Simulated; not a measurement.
# MoN+ (triplet): PBE, BLYP, r2SCAN, B97M-V, PBE0, B3LYP, wB97M-V, B2PLYP over vertical gaps between states, def2-QZVPP

Aim: run MoN+ (triplet) with these functionals over vertical gaps between states, and hold them against the top wave-function level at the same points.

Computed with an electronic-structure code, Gaussian basis. Level: def2-QZVPP, all electrons in the functionals, frozen cores in the correlation of double hybrids and RPA.

Plan: PBE, BLYP, r2SCAN, B97M-V, PBE0, B3LYP, wB97M-V, B2PLYP, at charge 1, triplet; charge 1, singlet; charge 1, quintet.

2 further runs of the same task are left out: 2 set aside as unsound or not needed.

**1. What is computed**

The geometry is a PBE0/def2-TZVP stationary point (not a proven minimum). No spin-orbit coupling is included. Elements past krypton take def2 core potentials.

2 atoms, charge 1, spin multiplicity 3.

Atoms are counted from 1 here; the program's logs count them from 0.

Bond lengths: Mo1–N2 1.583 Å.

No dispersion term is added; B97M-V, wB97M-V hold VV10 nonlocal correlation. B3LYP takes the VWN-RPA correlation.

The geometry shown and the zero of energy belong to the point charge 1, triplet. The yardstick, UCCSD(T), and other wave-function levels (R restricted, U unrestricted, valence and pair active spaces) come from earlier runs.

**2. PBE, charge 1, triplet**

in.yaml reads:

```yaml
crystal:
  periodic: [false, false, false]
  atoms:
    - {symbol: Mo, position_ang: [0.000000, 0.000000, 0.000000]}
    - {symbol: N, position_ang: [0.000000, 0.000000, 1.583400]}
basis:
  gaussian: {orbitals: "def2-QZVPP.json"}
total_charge: 1
magnetization: {spin_polarized: true, initial_magnetization: 2}
hamiltonian: {xc: {name: PBE}}
output: {orbitals: {seedname: orbitals}}
```

Launch:

```bash
> dft run in.yaml --threads 2 --pin off --events-out ev --progress --plain --max-ram 24576MiB --backend cuda --devices 0, --max-vram 18GiB
```

Output:

```text
Functional definition: PBE
  name "PBE"
  cite "Perdew, Burke & Ernzerhof, Phys. Rev. Lett. 77, 3865 (1996) doi:10.1103/PhysRevLett.77.3865"
  parent pbe
  parameter kappa = 0.804
  parameter beta = 0.06672455060314922
  exchange = pbe_x(kappa = kappa, mu = beta*pi^2/3)
  correlation = pbe_c(beta = beta)
555 factors; their error is unknown
mean field evaluation 1: about -3302.3533 eV, gradient 9.7e1 eV
mean field evaluation 2: about -3061.8951 eV, gradient 1.8e2 eV
mean field evaluation 4: about -3333.0189 eV, gradient 3.0e1 eV
mean field evaluation 8: about -3336.0760 eV, gradient 7.9e0 eV
mean field evaluation 16: about -3336.3081 eV, gradient 2.5e-4 eV
mean field evaluation 32: about -3334.6750 eV, gradient 4.8e-1 eV
mean field -3336.30810633 eV, -122.6070614769 hartree, gradient 3.4e-5 eV, S^2 2.045158; 1 other end points of the search recorded, 0 dependent functions left out
reference -3336.30814411 eV, -122.6070628653 hartree; 11, 9 occupied and 127, 129 virtual orbitals, 555 factors
Total energy: -3336.30814411 eV, -122.6070628653 hartree
```

Wall time 6 s (1 × H100 (card shared with other runs) with 2 threads of AMD EPYC 7R13, shared host); peak host memory 0.79 GiB.

From the report: ⟨S²⟩ of the determinant 2.045 (pure triplet: 2.00).

**3. PBE, charge 1, singlet**

in.yaml: that of step 2 with these lines changed.

```diff
@@ -8,3 +8,3 @@
 total_charge: 1
-magnetization: {spin_polarized: true, initial_magnetization: 2}
+magnetization: {spin_polarized: true, initial_magnetization: 0}
 hamiltonian: {xc: {name: PBE}}
```

The command is unchanged.

Output:

```text
Functional definition: PBE
  name "PBE"
  cite "Perdew, Burke & Ernzerhof, Phys. Rev. Lett. 77, 3865 (1996) doi:10.1103/PhysRevLett.77.3865"
  parent pbe
  parameter kappa = 0.804
  parameter beta = 0.06672455060314922
  exchange = pbe_x(kappa = kappa, mu = beta*pi^2/3)
  correlation = pbe_c(beta = beta)
555 factors; their error is unknown
mean field evaluation 1: about -3301.1043 eV, gradient 9.7e1 eV
mean field evaluation 2: about -3055.5570 eV, gradient 1.8e2 eV
mean field evaluation 4: about -3328.6364 eV, gradient 4.4e1 eV
mean field evaluation 8: about -3334.3352 eV, gradient 1.6e1 eV
mean field evaluation 16: about -3335.9689 eV, gradient 6.0e-1 eV
mean field evaluation 32: about -3335.2523 eV, gradient 2.7e0 eV
mean field evaluation 64: about -3335.2741 eV, gradient 1.1e-1 eV
mean field evaluation 96: about -3335.2854 eV, gradient 2.1e-3 eV
mean field -3335.97180910 eV, -122.5947027814 hartree, gradient 1.7e-5 eV, S^2 1.001278; 9 other end points of the search recorded, 0 dependent functions left out
reference -3335.97184493 eV, -122.5947040981 hartree; 10, 10 occupied and 128, 128 virtual orbitals, 555 factors
Total energy: -3335.97184493 eV, -122.5947040981 hartree
```

Run time: 13 s. Hardware: 1 × H100 (card shared with other runs) with 2 threads of AMD EPYC 7R13, shared host; peak host memory 0.79 GiB.

From the report: ⟨S²⟩ of the determinant 1.001 (pure singlet: 0.00). The determinant is far from a pure spin state, so its energy mixes those of several spin states (harmless only where they are near-degenerate, as at dissociation).

From charge 1, triplet: +32.4 kJ/mol.

**4. PBE, charge 1, quintet**

in.yaml: that of step 3 with these lines changed.

```diff
@@ -8,3 +8,3 @@
 total_charge: 1
-magnetization: {spin_polarized: true, initial_magnetization: 0}
+magnetization: {spin_polarized: true, initial_magnetization: 4}
 hamiltonian: {xc: {name: PBE}}
```

Launched as before.

Output:

```text
Functional definition: PBE
  name "PBE"
  cite "Perdew, Burke & Ernzerhof, Phys. Rev. Lett. 77, 3865 (1996) doi:10.1103/PhysRevLett.77.3865"
  parent pbe
  parameter kappa = 0.804
  parameter beta = 0.06672455060314922
  exchange = pbe_x(kappa = kappa, mu = beta*pi^2/3)
  correlation = pbe_c(beta = beta)
555 factors; their error is unknown
mean field evaluation 1: about -3312.3984 eV, gradient 7.1e1 eV
mean field evaluation 2: about -3176.7557 eV, gradient 1.5e2 eV
mean field evaluation 4: about -3326.2019 eV, gradient 4.2e1 eV
mean field evaluation 8: about -3332.8798 eV, gradient 2.8e-1 eV
mean field evaluation 16: about -3332.8791 eV, gradient 1.2e-4 eV
mean field evaluation 32: about -3330.7409 eV, gradient 1.2e1 eV
mean field evaluation 64: about -3332.3253 eV, gradient 9.7e-1 eV
mean field evaluation 96: about -3331.3551 eV, gradient 4.2e-1 eV
mean field -3332.87905491 eV, -122.4810461612 hartree, gradient 2.0e-5 eV, S^2 6.012960; 10 other end points of the search recorded, 0 dependent functions left out
reference -3332.87909709 eV, -122.4810477116 hartree; 12, 8 occupied and 126, 130 virtual orbitals, 555 factors
Total energy: -3332.87909709 eV, -122.4810477116 hartree
```

Run time: 18 s. Hardware: 1 × H100 (card shared with other runs) with 2 threads of AMD EPYC 7R13, shared host; peak host memory 0.8 GiB.

From the report: ⟨S²⟩ of the determinant 6.013 (pure quintet: 6.00).

From charge 1, triplet: +330.9 kJ/mol.

**5. BLYP, charge 1, triplet**

in.yaml: that of step 4 with these lines changed.

```diff
@@ -8,4 +8,3 @@
 total_charge: 1
-magnetization: {spin_polarized: true, initial_magnetization: 4}
-hamiltonian: {xc: {name: PBE}}
-output: {orbitals: {seedname: orbitals}}
+magnetization: {spin_polarized: true, initial_magnetization: 2}
+hamiltonian: {xc: {name: BLYP}}
```

Same command.

Output:

```text
Functional definition: BLYP
  name "BLYP"
  cite "Becke, Phys. Rev. A 38, 3098 (1988) doi:10.1103/PhysRevA.38.3098"
  cite "Lee, Yang & Parr, Phys. Rev. B 37, 785 (1988) doi:10.1103/PhysRevB.37.785"
  parameter beta = 0.0042
  parameter a = 0.04918
  parameter b = 0.132
  parameter c = 0.2533
  parameter d = 0.349
  exchange = b88_x(beta = beta)
  correlation = lyp_c(a = a, b = b, c = c, d = d)
555 factors; their error is unknown
mean field evaluation 1: about -3300.0877 eV, gradient 1.0e2 eV
mean field evaluation 2: about -3054.9231 eV, gradient 1.8e2 eV
mean field evaluation 4: about -3333.0222 eV, gradient 3.1e1 eV
mean field evaluation 8: about -3335.8777 eV, gradient 1.3e1 eV
mean field evaluation 16: about -3336.5367 eV, gradient 6.3e-4 eV
mean field -3336.53673314 eV, -122.6154633569 hartree, gradient 5.8e-5 eV, S^2 2.033714; 1 other end points of the search recorded, 0 dependent functions left out
reference -3336.53698793 eV, -122.6154727205 hartree; 11, 9 occupied and 127, 129 virtual orbitals, 555 factors
Total energy: -3336.53698793 eV, -122.6154727205 hartree
```

Run time: 8 s. Hardware: 1 × H100 (card shared with other runs) with 2 threads of AMD EPYC 7R13, shared host; peak host memory 0.77 GiB.

From the report: ⟨S²⟩ of the determinant 2.034 (pure triplet: 2.00).

**6. BLYP, charge 1, singlet**

in.yaml: that of step 5 with these lines changed.

```diff
@@ -8,3 +8,3 @@
 total_charge: 1
-magnetization: {spin_polarized: true, initial_magnetization: 2}
+magnetization: {spin_polarized: true, initial_magnetization: 0}
 hamiltonian: {xc: {name: BLYP}}
```

Same command.

Output, shortened:

```text
Functional definition: BLYP
  name "BLYP"
  cite "Becke, Phys. Rev. A 38, 3098 (1988) doi:10.1103/PhysRevA.38.3098"
  cite "Lee, Yang & Parr, Phys. Rev. B 37, 785 (1988) doi:10.1103/PhysRevB.37.785"
[...]
555 factors; their error is unknown
[...]
mean field -3336.29988819 eV, -122.6067594656 hartree, gradient 1.8e-5 eV, S^2 1.001212; 13 other end points of the search recorded, 0 dependent functions left out
reference -3336.30014141 eV, -122.6067687715 hartree; 10, 10 occupied and 128, 128 virtual orbitals, 555 factors
Total energy: -3336.30014141 eV, -122.6067687715 hartree
```

Wall time 16 s (1 × H100 (card shared with other runs) with 2 threads of AMD EPYC 7R13, shared host); peak host memory 0.79 GiB.

From the report: ⟨S²⟩ of the determinant 1.001 (pure singlet: 0.00). The determinant is far from a pure spin state, so its energy mixes those of several spin states (harmless only where they are near-degenerate, as at dissociation).

From charge 1, triplet: +22.9 kJ/mol.

**7. BLYP, charge 1, quintet**

in.yaml: that of step 6 with these lines changed.

```diff
@@ -8,3 +8,3 @@
 total_charge: 1
-magnetization: {spin_polarized: true, initial_magnetization: 0}
+magnetization: {spin_polarized: true, initial_magnetization: 4}
 hamiltonian: {xc: {name: BLYP}}
```

Launched as before.

Output, shortened:

```text
Functional definition: BLYP
  name "BLYP"
  cite "Becke, Phys. Rev. A 38, 3098 (1988) doi:10.1103/PhysRevA.38.3098"
  cite "Lee, Yang & Parr, Phys. Rev. B 37, 785 (1988) doi:10.1103/PhysRevB.37.785"
[...]
555 factors; their error is unknown
[...]
mean field -3333.06870997 eV, -122.4880158564 hartree, gradient 8.4e-6 eV, S^2 6.008101; 10 other end points of the search recorded, 0 dependent functions left out
reference -3333.06896162 eV, -122.4880251043 hartree; 12, 8 occupied and 126, 130 virtual orbitals, 555 factors
Total energy: -3333.06896162 eV, -122.4880251043 hartree
```

It took 19 s on 1 × H100 (card shared with other runs) with 2 threads of AMD EPYC 7R13, shared host; peak host memory 0.8 GiB.

From the report: ⟨S²⟩ of the determinant 6.008 (pure quintet: 6.00).

From charge 1, triplet: +334.6 kJ/mol.

**8. r2SCAN, charge 1, triplet**

in.yaml: that of step 7 with these lines changed.

```diff
@@ -8,3 +8,3 @@
 total_charge: 1
-magnetization: {spin_polarized: true, initial_magnetization: 4}
-hamiltonian: {xc: {name: BLYP}}
+magnetization: {spin_polarized: true, initial_magnetization: 2}
+hamiltonian: {xc: {name: r2SCAN}}
```

Launched as before.

Output:

```text
Functional definition: r2SCAN
  name "r2SCAN"
  cite "Furness, Kaplan, Ning, Perdew & Sun, J. Phys. Chem. Lett. 11, 8208 (2020) doi:10.1021/acs.jpclett.0c02405"
  cite "Furness, Kaplan, Ning, Perdew & Sun, J. Phys. Chem. Lett. 11, 9248 (2020) doi:10.1021/acs.jpclett.0c03077"
  parent r2scan
  parameter k0 = 0.174
  parameter k1 = 0.065
  parameter a1 = 4.9479
  exchange = r2scan_x(k0 = k0, k1 = k1, a1 = a1)
  correlation = r2scan_c
555 factors; their error is unknown
mean field evaluation 1: about -3307.9370 eV, gradient 9.0e1 eV
mean field evaluation 2: about -3085.0276 eV, gradient 1.8e2 eV
mean field evaluation 4: about -3336.3095 eV, gradient 1.6e1 eV
mean field evaluation 8: about -3337.1957 eV, gradient 2.4e-1 eV
mean field evaluation 16: about -3337.1963 eV, gradient 7.7e-4 eV
mean field evaluation 32: about -3337.1946 eV, gradient 1.8e-1 eV
mean field -3337.19625266 eV, -122.6397002524 hartree, gradient 3.7e-5 eV, S^2 2.102774; 4 other end points of the search recorded, 0 dependent functions left out
reference -3337.19626731 eV, -122.6397007908 hartree; 11, 9 occupied and 127, 129 virtual orbitals, 555 factors
Total energy: -3337.19626731 eV, -122.6397007908 hartree
```

Run time: 5.5 s. Hardware: 1 × H100 (card shared with other runs) with 2 threads of AMD EPYC 7R13, shared host; peak host memory 0.82 GiB.

From the report: ⟨S²⟩ of the determinant 2.103 (pure triplet: 2.00).

**9. r2SCAN, charge 1, singlet**

in.yaml: that of step 8 with these lines changed.

```diff
@@ -8,3 +8,3 @@
 total_charge: 1
-magnetization: {spin_polarized: true, initial_magnetization: 2}
+magnetization: {spin_polarized: true, initial_magnetization: 0}
 hamiltonian: {xc: {name: r2SCAN}}
```

Same command.

Output, shortened:

```text
Functional definition: r2SCAN
  name "r2SCAN"
  cite "Furness, Kaplan, Ning, Perdew & Sun, J. Phys. Chem. Lett. 11, 8208 (2020) doi:10.1021/acs.jpclett.0c02405"
  cite "Furness, Kaplan, Ning, Perdew & Sun, J. Phys. Chem. Lett. 11, 9248 (2020) doi:10.1021/acs.jpclett.0c03077"
  parent r2scan
[...]
555 factors; their error is unknown
[...]
mean field -3336.95113254 eV, -122.6306922541 hartree, gradient 2.2e-5 eV, S^2 1.002848; 12 other end points of the search recorded, 0 dependent functions left out
reference -3336.95114674 eV, -122.6306927759 hartree; 10, 10 occupied and 128, 128 virtual orbitals, 555 factors
Total energy: -3336.95114674 eV, -122.6306927759 hartree
```

Wall time 16 s (1 × H100 (card shared with other runs) with 2 threads of AMD EPYC 7R13, shared host); peak host memory 0.81 GiB.

From the report: ⟨S²⟩ of the determinant 1.003 (pure singlet: 0.00). The determinant is far from a pure spin state, so its energy mixes those of several spin states (harmless only where they are near-degenerate, as at dissociation).

From charge 1, triplet: +23.7 kJ/mol.

**10. r2SCAN, charge 1, quintet**

in.yaml: that of step 9 with these lines changed.

```diff
@@ -8,3 +8,3 @@
 total_charge: 1
-magnetization: {spin_polarized: true, initial_magnetization: 0}
+magnetization: {spin_polarized: true, initial_magnetization: 4}
 hamiltonian: {xc: {name: r2SCAN}}
```

Same command.

Output, shortened:

```text
Functional definition: r2SCAN
  name "r2SCAN"
  cite "Furness, Kaplan, Ning, Perdew & Sun, J. Phys. Chem. Lett. 11, 8208 (2020) doi:10.1021/acs.jpclett.0c02405"
  cite "Furness, Kaplan, Ning, Perdew & Sun, J. Phys. Chem. Lett. 11, 9248 (2020) doi:10.1021/acs.jpclett.0c03077"
  parent r2scan
[...]
555 factors; their error is unknown
[...]
mean field -3334.12401231 eV, -122.5267975018 hartree, gradient 2.1e-5 eV, S^2 6.026771; 5 other end points of the search recorded, 0 dependent functions left out
reference -3334.12402761 eV, -122.5267980643 hartree; 12, 8 occupied and 126, 130 virtual orbitals, 555 factors
Total energy: -3334.12402761 eV, -122.5267980643 hartree
```

Run time: 15 s. Hardware: 1 × H100 (card shared with other runs) with 2 threads of AMD EPYC 7R13, shared host; peak host memory 0.82 GiB.

From the report: ⟨S²⟩ of the determinant 6.027 (pure quintet: 6.00).

From charge 1, triplet: +296.4 kJ/mol.

**11. B97M-V, charge 1, triplet**

in.yaml: that of step 10 with these lines changed.

```diff
@@ -8,3 +8,3 @@
 total_charge: 1
-magnetization: {spin_polarized: true, initial_magnetization: 4}
-hamiltonian: {xc: {name: r2SCAN}}
+magnetization: {spin_polarized: true, initial_magnetization: 2}
+hamiltonian: {xc: {name: B97M-V}}
```

Same command.

Output, shortened:

```text
Functional definition: B97M-V
  name "B97M-V"
  cite "Mardirossian & Head-Gordon, J. Chem. Phys. 142, 074111 (2015) doi:10.1063/1.4907719"
  cite "Becke, J. Chem. Phys. 107, 8554 (1997) doi:10.1063/1.475007"
  cite "Vydrov & Van Voorhis, J. Chem. Phys. 133, 244103 (2010) doi:10.1063/1.3521275"
  # Of w^i u^j: cxij and so on, Table III.
[...]
  gx(w, u) = cx00 + cx01*u + cx02*u^2 + (cx10 + cx11*u)*w
  gss(w, u) = css00 + css02*u^2 + css10*w + (css32*w^3 + css42*w^4)*u^2
  gos(w, u) = cos00 + cos01*u + cos03*u^3 + cos10*w + cos32*w^3*u^2
[...]
      + integral(e_c_pw_mod_opposite_spin*gos(b97_w_opposite, b97_u_opposite)) + vv10(b, c)
555 factors; their error is unknown
[...]
mean field -3336.84863450 eV, -122.6269255207 hartree, gradient 6.8e-5 eV, S^2 2.093938; 3 other end points of the search recorded, 0 dependent functions left out
reference -3336.84868840 eV, -122.6269275014 hartree; 11, 9 occupied and 127, 129 virtual orbitals, 555 factors
Total energy: -3336.84868840 eV, -122.6269275014 hartree
```

Wall time 5.5 s (1 × H100 (card shared with other runs) with 2 threads of AMD EPYC 7R13, shared host); peak host memory 0.88 GiB.

From the report: ⟨S²⟩ of the determinant 2.094 (pure triplet: 2.00).

**12. B97M-V, charge 1, singlet**

in.yaml: that of step 11 with these lines changed.

```diff
@@ -8,3 +8,3 @@
 total_charge: 1
-magnetization: {spin_polarized: true, initial_magnetization: 2}
+magnetization: {spin_polarized: true, initial_magnetization: 0}
 hamiltonian: {xc: {name: B97M-V}}
```

Launched as before.

Output, shortened:

```text
Functional definition: B97M-V
  name "B97M-V"
  cite "Mardirossian & Head-Gordon, J. Chem. Phys. 142, 074111 (2015) doi:10.1063/1.4907719"
  cite "Becke, J. Chem. Phys. 107, 8554 (1997) doi:10.1063/1.475007"
  cite "Vydrov & Van Voorhis, J. Chem. Phys. 133, 244103 (2010) doi:10.1063/1.3521275"
  # Of w^i u^j: cxij and so on, Table III.
[...]
  gx(w, u) = cx00 + cx01*u + cx02*u^2 + (cx10 + cx11*u)*w
  gss(w, u) = css00 + css02*u^2 + css10*w + (css32*w^3 + css42*w^4)*u^2
  gos(w, u) = cos00 + cos01*u + cos03*u^3 + cos10*w + cos32*w^3*u^2
[...]
      + integral(e_c_pw_mod_opposite_spin*gos(b97_w_opposite, b97_u_opposite)) + vv10(b, c)
555 factors; their error is unknown
[...]
mean field -3336.57823105 eV, -122.6169883773 hartree, gradient 1.5e-5 eV, S^2 1.002755; 8 other end points of the search recorded, 0 dependent functions left out
reference -3336.57828306 eV, -122.6169902886 hartree; 10, 10 occupied and 128, 128 virtual orbitals, 555 factors
Total energy: -3336.57828306 eV, -122.6169902886 hartree
```

Run time: 17 s. Hardware: 1 × H100 (card shared with other runs) with 2 threads of AMD EPYC 7R13, shared host; peak host memory 0.89 GiB.

From the report: ⟨S²⟩ of the determinant 1.003 (pure singlet: 0.00). The determinant is far from a pure spin state, so its energy mixes those of several spin states (harmless only where they are near-degenerate, as at dissociation).

From charge 1, triplet: +26.1 kJ/mol.

**13. B97M-V, charge 1, quintet**

in.yaml: that of step 12 with these lines changed.

```diff
@@ -8,3 +8,3 @@
 total_charge: 1
-magnetization: {spin_polarized: true, initial_magnetization: 0}
+magnetization: {spin_polarized: true, initial_magnetization: 4}
 hamiltonian: {xc: {name: B97M-V}}
```

Launched as before.

Output, shortened:

```text
Functional definition: B97M-V
  name "B97M-V"
  cite "Mardirossian & Head-Gordon, J. Chem. Phys. 142, 074111 (2015) doi:10.1063/1.4907719"
  cite "Becke, J. Chem. Phys. 107, 8554 (1997) doi:10.1063/1.475007"
  cite "Vydrov & Van Voorhis, J. Chem. Phys. 133, 244103 (2010) doi:10.1063/1.3521275"
  # Of w^i u^j: cxij and so on, Table III.
[...]
  gx(w, u) = cx00 + cx01*u + cx02*u^2 + (cx10 + cx11*u)*w
  gss(w, u) = css00 + css02*u^2 + css10*w + (css32*w^3 + css42*w^4)*u^2
  gos(w, u) = cos00 + cos01*u + cos03*u^3 + cos10*w + cos32*w^3*u^2
[...]
      + integral(e_c_pw_mod_opposite_spin*gos(b97_w_opposite, b97_u_opposite)) + vv10(b, c)
555 factors; their error is unknown
[...]
mean field -3333.55445354 eV, -122.5058666032 hartree, gradient 6.2e-6 eV, S^2 6.022147; 5 other end points of the search recorded, 0 dependent functions left out
reference -3333.55450683 eV, -122.5058685616 hartree; 12, 8 occupied and 126, 130 virtual orbitals, 555 factors
Total energy: -3333.55450683 eV, -122.5058685616 hartree
```

Run time: 25 s. Hardware: 1 × H100 (card shared with other runs) with 2 threads of AMD EPYC 7R13, shared host; peak host memory 0.88 GiB.

From the report: ⟨S²⟩ of the determinant 6.022 (pure quintet: 6.00).

From charge 1, triplet: +317.8 kJ/mol.

**14. PBE0, charge 1, triplet**

in.yaml: that of step 13 with these lines changed.

```diff
@@ -8,3 +8,4 @@
 total_charge: 1
-magnetization: {spin_polarized: true, initial_magnetization: 4}
-hamiltonian: {xc: {name: B97M-V}}
+magnetization: {spin_polarized: true, initial_magnetization: 2}
+hamiltonian: {xc: {name: PBE0}}
+output: {orbitals: {seedname: orbitals}}
```

The command is unchanged.

Output:

```text
Functional definition: PBE0
  name "PBE0"
  cite "Adamo & Barone, J. Chem. Phys. 110, 6158 (1999) doi:10.1063/1.478522"
  cite "Perdew, Burke & Ernzerhof, Phys. Rev. Lett. 77, 3865 (1996) doi:10.1103/PhysRevLett.77.3865"
  parent pbe
  parameter a = 0.25
  parameter kappa = 0.804
  parameter beta = 0.06672455060314922
  exchange = (1 - a)*pbe_x(kappa = kappa, mu = beta*pi^2/3) + a*exact_x
  correlation = pbe_c(beta = beta)
617 factors; their error is unknown
mean field evaluation 1: about -3308.3303 eV, gradient 8.6e1 eV
mean field evaluation 2: about -3109.1797 eV, gradient 1.8e2 eV
mean field evaluation 4: about -3334.4407 eV, gradient 1.3e1 eV
mean field evaluation 8: about -3335.0585 eV, gradient 3.3e-1 eV
mean field evaluation 16: about -3335.0874 eV, gradient 1.8e-4 eV
mean field -3335.08740164 eV, -122.5622014070 hartree, gradient 1.2e-5 eV, S^2 2.078789; 0 other end points of the search recorded, 0 dependent functions left out
reference -3335.08743026 eV, -122.5622024587 hartree; 11, 9 occupied and 127, 129 virtual orbitals, 617 factors
Total energy: -3335.08743026 eV, -122.5622024587 hartree
```

It took 9.5 s on 1 × H100 (card shared with other runs) with 2 threads of AMD EPYC 7R13, shared host; peak host memory 0.79 GiB.

From the report: ⟨S²⟩ of the determinant 2.079 (pure triplet: 2.00).

(Continued in part 2 of 2.)
